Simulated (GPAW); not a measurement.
# FeO2 (P1) in GPAW: single point with PBE

Aim: the single point of FeO2 with PBE.

All numbers are computed with GPAW 26.7.0; they aren't measurements. Logs are shortened: lines on timing, memory, paths and dates and some standing lists are left out, and cuts for length are marked. The log counts tension as positive stress, the text compression.

## 1. The cell of the first run

The typed cell holds 3 atoms: a = 3.045 Å, b = 3.045 Å, c = 4.597 Å, α = 94.01°, β = 94.01°, γ = 56.92°.

The cell comes from a database or a generator and needn't be the stable form of this composition.

## 2. Single point, PBE, collinear spin, ferromagnetic start (atoms moved at random, drawn with an rms of 0.05 Å)

Contents of run.py:

```python
from ase.dft.bandgap import bandgap
from ase.io import read, write
from ase.units import GPa
from gpaw import GPAW, PW

atoms = read('FeO2.xyz')
atoms.set_initial_magnetic_moments([3.0, 0.0, 0.0])

calc = GPAW(mode=PW(800),
            xc='PBE',
            kpts={'size': (10, 10, 6), 'gamma': True},
            occupations={'name': 'fermi-dirac', 'width': 0.05},
            nbands=21,
            convergence={'density': 1e-05, 'energy': 1e-05},
            maxiter=150,
            txt='gpaw.txt')
atoms.calc = calc
energy = atoms.get_potential_energy()
forces = atoms.get_forces()
stress = atoms.get_stress()
calc.write('gs.gpw')
write('result.traj', atoms)
print(f'Energy: {energy:.6f} eV')
print('Forces (eV/A):')
print(forces.round(4))
print('Stress (GPa):', (stress / GPa).round(3))
print('Moments:', calc.get_magnetic_moments().round(3))
print('Fermi level:', round(calc.get_fermi_level(), 4), 'eV')
print(f'Gap: {bandgap(calc)[0]:.4f} eV, direct: {bandgap(calc, direct=True)[0]:.4f} eV')
```

Contents of FeO2.xyz:

```xyz
3
Lattice="2.6769900000 -1.4510990000 0.0000000000 2.6769900000 1.4510990000 0.0000000000 -0.3653880000 0.0000000000 4.5828100000" Properties=species:S:1:pos:R:3 pbc="T T T"
Fe    -0.0370635421     -0.0123793256     -0.0031483905
O      3.4843372865     -0.0136156619      0.9621197142
O      1.5508348972     -0.0065836362      3.6083946066
```

Potentials or basis: GPAW PAW data sets (gpaw-data 1.2.1), pw.

Launch:

```sh
> OMP_NUM_THREADS=1 python run.py
```

gpaw.txt:

```text
__  _  _
 | _ |_)|_||  |
 |__||  | ||/\| - 26.7.0

Input parameters:
  mode=PW(ecut=800.0),
  convergence={'density': 1e-05, 'energy': 1e-05},
  kpts=MonkhorstPack(size=(10, 10, 6), gamma=True),
  maxiter=150,
  nbands=21,
  occupations=Occupations(name='fermi-dirac', width=0.05),
  xc=XC(name='PBE')

Diagonalizing LCAO Hamiltonian
Converting LCAO to pw mode

           O

               O

       Fe

Atoms  # Å, Bohr magnetons
|   | symbol |         x |         y |         z |    initial magnetic moments |
|---|--------|-----------|-----------|-----------|-----------------------------|
| 0 |     Fe | -0.037064 | -0.012379 | -0.003148 | ( 0.0000,  0.0000,  3.0000) |
| 1 |      O |  3.484337 | -0.013616 |  0.962120 | ( 0.0000,  0.0000,  0.0000) |
| 2 |      O |  1.550835 | -0.006584 |  3.608395 | ( 0.0000,  0.0000,  0.0000) |

Unit cell  # Å
| periodic |         x |         y |        z |  lengths |    angles |
|----------|-----------|-----------|----------|----------|-----------|
|      yes |  2.676990 | -1.451099 | 0.000000 | 3.044990 | 94.006673 |
|      yes |  2.676990 |  1.451099 | 0.000000 | 3.044990 | 94.006673 |
|      yes | -0.365388 |  0.000000 | 4.582810 | 4.597353 | 56.921024 |

Number of symmetries: 1
Symmetry operations  # r_c * U_cc + t_c -> r_c
|   | kind |            matrix            |
|---|------|------------------------------|
| 0 |  E   |  1, 0, 0,  0, 1, 0,  0, 0, 1 |

BZ-sampling:
  Number of BZ points: 600
  Number of IBZ points: 304

  Monkhorst-Pack size: [10, 10, 6]
  Monkhorst-Pack shift: [0.05, 0.05, 0.08333333333333333]

K-points  # in reciprocal-cell coordinates
|     |                                coordinates |     weight |
|-----|--------------------------------------------|------------|
|   0 | (  0.00000000,   0.00000000,   0.00000000) | 0.00166667 |
|   1 | (  0.00000000,   0.00000000,   0.16666667) | 0.00333333 |
|   2 | (  0.00000000,   0.00000000,   0.33333333) | 0.00333333 |
|   3 | (  0.00000000,   0.00000000,   0.50000000) | 0.00166667 |
|   4 | (  0.00000000,   0.10000000,  -0.33333333) | 0.00333333 |
|   5 | (  0.00000000,   0.10000000,  -0.16666667) | 0.00333333 |
|   6 | (  0.00000000,   0.10000000,   0.00000000) | 0.00333333 |
|   7 | (  0.00000000,   0.10000000,   0.16666667) | 0.00333333 |
|   8 | (  0.00000000,   0.10000000,   0.33333333) | 0.00333333 |
|   9 | (  0.00000000,   0.10000000,   0.50000000) | 0.00333333 |
| ... |                                            |            |
| 303 | (  0.50000000,   0.50000000,   0.50000000) | 0.00166667 |

Plane wave coefficients: 1854
Cutoff: 800.0 eV

Spin-components: 2 (collinear spins)
Bands:           21
Projectors:      16
Spin-degeneracy: 1
Datatype:        complex128

Parallelization:
  kpt:    1
  domain: 1
  band:   1

Density:
  Valence electrons: 20.0
  Components: 2
  Grid points: [20 20 30]
  Charge: 0.0  # |e|

Potential:
  Grid points: [20 20 30]

species:
  Fe:
    name:    Iron
    Z:       26.0
    valence: 8
    core:    18
    charge:  0.0  # [|e|]
    compensation charges:
      type: gauss
      rc: 0.33  # [Å]
      lmax: 2
    cutoffs:
      filter: 2.06  # [Å]
      core: 2.67  # [Å]
    projectors
    | kind |    occ | energy [eV] | rcut [Å] |
    |------|--------|-------------|----------|
    |   4s |  2.000 |      -5.291 |    1.164 |
    |   4p |  0.000 |      -1.326 |    1.058 |
    |   3d |  6.000 |      -7.505 |    1.058 |
    |    s |        |      21.920 |    1.164 |
    |    p |        |      25.885 |    1.058 |
    |    d |        |      19.706 |    1.058 |

    Using partial waves for Fe as LCAO basis

  O:
    name:    Oxygen
    Z:       8.0
    valence: 6
    core:    2
    charge:  0.0  # [|e|]
    compensation charges:
      type: gauss
      rc: 0.21  # [Å]
      lmax: 2
    cutoffs:
      filter: 1.17  # [Å]
      core: 0.83  # [Å]
    projectors
    | kind |    occ | energy [eV] | rcut [Å] |
    |------|--------|-------------|----------|
    |   2s |  2.000 |     -23.961 |    0.688 |
    |   2p |  4.000 |      -9.029 |    0.598 |
    |    s |        |       3.251 |    0.688 |
    |    p |        |      18.182 |    0.598 |
    |    d |        |       0.000 |    0.619 |

    Using partial waves for O as LCAO basis

Reference energy: -38701.159202  # eV

eigensolver:
  PPCG
  Converge bands: occupied
  niter=2

density mixing:
  MSR1-Mixer
  Pratt-step length: 0.05
  Maximum mixing coefficient: 0.75
  Old densities: 10
  SVD Regularization: 0.005
  Good broyden scale: 1.0
  Trust region scale: 1.0
  Backstep threshold: 4.0
  History deletion threshold: 6.0
  Fourier metric: weight=20.0, sigma=0.015

occupation numbers:
  Fermi-Dirac:
    width: 0.0500  # eV

poisson solver:
  ecut: 6400.0  # eV

xc functional:
  name: PBE with 2 nearest neighbor stencil

convergence criteria:
- Maximum integral of absolute [dens]ity change: 1e-05 electrons / valence electron
- Maximum [total energy] change in last 3 cyles: 1e-05 eV / valence electron
- Maximum integral of absolute [eigenst]ate change: 4e-08 eV^2 / valence electron
maximum number of iterations: 150

SCF iterations
|iter     | |      energy | eigst |  dens |  magmom |
|---------|-|-------------|-------|-------|---------|
|iter:   1| |  -24.931226 | -0.11 |       |  +3.0015|
|iter:   2| |  -23.329647 | -1.83 | -0.62 |  +3.0498|
|iter:   3| |  -22.657733 | -1.28 | -0.72 |  +3.2230|
|iter:   4| |  -22.154432 | -2.10 | -0.82 |  +3.0666|
|iter:   5| |  -22.214034 | -2.62 | -1.26 |  +2.9455|
|iter:   6| |  -22.244140 | -2.65 | -1.20 |  +2.5773|
|iter:   7| |  -22.290471 | -2.60 | -1.58 |  +2.2911|
|iter:   8| |  -22.298365 | -3.02 | -1.59 |  +2.1180|
|iter:   9| |  -22.301591 | -3.77 | -1.71 |  +2.0529|
|iter:  10| |  -22.302539 | -4.09 | -2.00 |  +2.0064|
|iter:  11| |  -22.302716 | -5.06 | -2.60 |  +2.0016|
|iter:  12| |  -22.302745 | -5.48 | -3.06 |  +2.0043|
|iter:  13| |  -22.302759c| -6.46 | -3.52 |  +1.9993|
|iter:  14| |  -22.302744c| -6.64 | -3.74 |  +2.0016|
|iter:  15| |  -22.302755c| -7.59c| -4.11 |  +2.0006|
|iter:  16| |  -22.302763c| -7.88c| -4.39 |  +2.0008|
|iter:  17| |  -22.302767c| -8.29c| -4.86 |  +2.0008|
|iter:  18| |  -22.302769c| -8.45c| -5.07c|  +2.0009|

Converged in 18 steps
Energy contributions relative to reference atoms: (reference = -38701.159202)

Energy contributions:
  Kinetic:           2.238780
  Coulomb:          -7.082165
  Zero:              0.621419
  External:          0.000000
  Xc:              -18.070311
  Entropy:          -0.020983
  Spinorbit:         0.000000
  ----------------------------
  Free energy:     -22.313260
  Extrapolated:    -22.302769

dipole moment: (12.137649, -0.117137, 11.306770)  # |e|*Ang

Total magnetic moment: (0.000000, 0.000000, 2.000864)

Local magnetic moments
|        x |        y |        z |
|----------|----------|----------|
| 0.000000 | 0.000000 | 1.869113 |  # Fe   0
| 0.000000 | 0.000000 | 0.011633 |  # O    1
| 0.000000 | 0.000000 | 0.040308 |  # O    2

Fermi level: 3.365
Eigenvalues  # (at kpt = [0.000, 0.000, 0.000])
| band index |      eig [eV] | occ [0-1] |      eig [eV] | occ [0-1] |
|------------|---------------|-----------|---------------|-----------|
|          0 |       -15.886 |     1.000 |       -15.803 |     1.000 |
|        ... |               |           |               |           |
|          3 |        -2.295 |     1.000 |        -1.746 |     1.000 |
|          4 |        -2.127 |     1.000 |        -1.362 |     1.000 |
|          5 |         0.726 |     1.000 |         1.524 |     1.000 |
|          6 |         0.728 |     1.000 |         1.716 |     1.000 |
|          7 |         1.663 |     1.000 |         2.231 |     1.000 |
|          8 |         1.761 |     1.000 |         2.895 |     1.000 |
|          9 |         2.125 |     1.000 |         2.963 |     1.000 |
|         10 |         2.422 |     1.000 |         4.249 |     0.000 |
|         11 |         4.480 |     0.000 |         5.598 |     0.000 |
|         12 |         5.391 |     0.000 |         6.156 |     0.000 |
|         13 |         9.364 |     0.000 |         9.648 |     0.000 |
|         14 |        12.811 |     0.000 |        13.084 |     0.000 |
|         15 |        17.265 |     0.000 |        17.541 |     0.000 |
|         16 |        19.924 |     0.000 |        20.465 |     0.000 |
|         17 |        22.102 |     0.000 |        22.556 |     0.000 |
|        ... |               |           |               |           |
|         20 |        25.375 |     0.000 |        25.789 |     0.000 |

No gap
No difference between direct/indirect transitions

Forces  # eV/Ang
|        x |        y |        z |
|----------|----------|----------|
|  0.04099 |  0.01457 |  0.11766 |  # Fe   0
|  0.55496 |  0.02542 | -0.91086 |  # O    1
| -0.59592 | -0.04001 |  0.79307 |  # O    2

Stress tensor  # eV/Ang^3
|         x |         y |         z |
|-----------|-----------|-----------|
|  0.144038 | -0.000211 | -0.032808 |
| -0.000211 |  0.104209 | -0.001729 |
| -0.032808 | -0.001729 |  0.038297 |

# Writing to gs.gpw (mode='')
```

It took 10 min on 1 thread of Arm Neoverse V1, shared host; peak memory 0.68 GiB.

What came out:

* Free energy: -22.3133 eV
* Pressure: -15.3 GPa
* Largest force: 1.067 eV/Å
* Band gap on the k mesh: none (metal or under the smearing width)
* Net moment: 2.00 μB per cell
* Site moments: Fe +1.87; O +0.01, +0.04 μB

Forces on the atoms (eV/Å):
```
Fe   0.041  0.015  0.118
O    0.555  0.025 -0.911
O   -0.596 -0.040  0.793
```

Stress tensor (GPa, compression positive):
```
-23.08   0.03   5.26
  0.03 -16.70   0.28
  5.26   0.28  -6.14
```

Caveat: a cell with one magnetic atom can't hold antiferromagnetic order, which such compounds often take; semilocal functionals often make such compounds metallic where correlation or magnetic order opens a gap, which also shifts bond lengths.
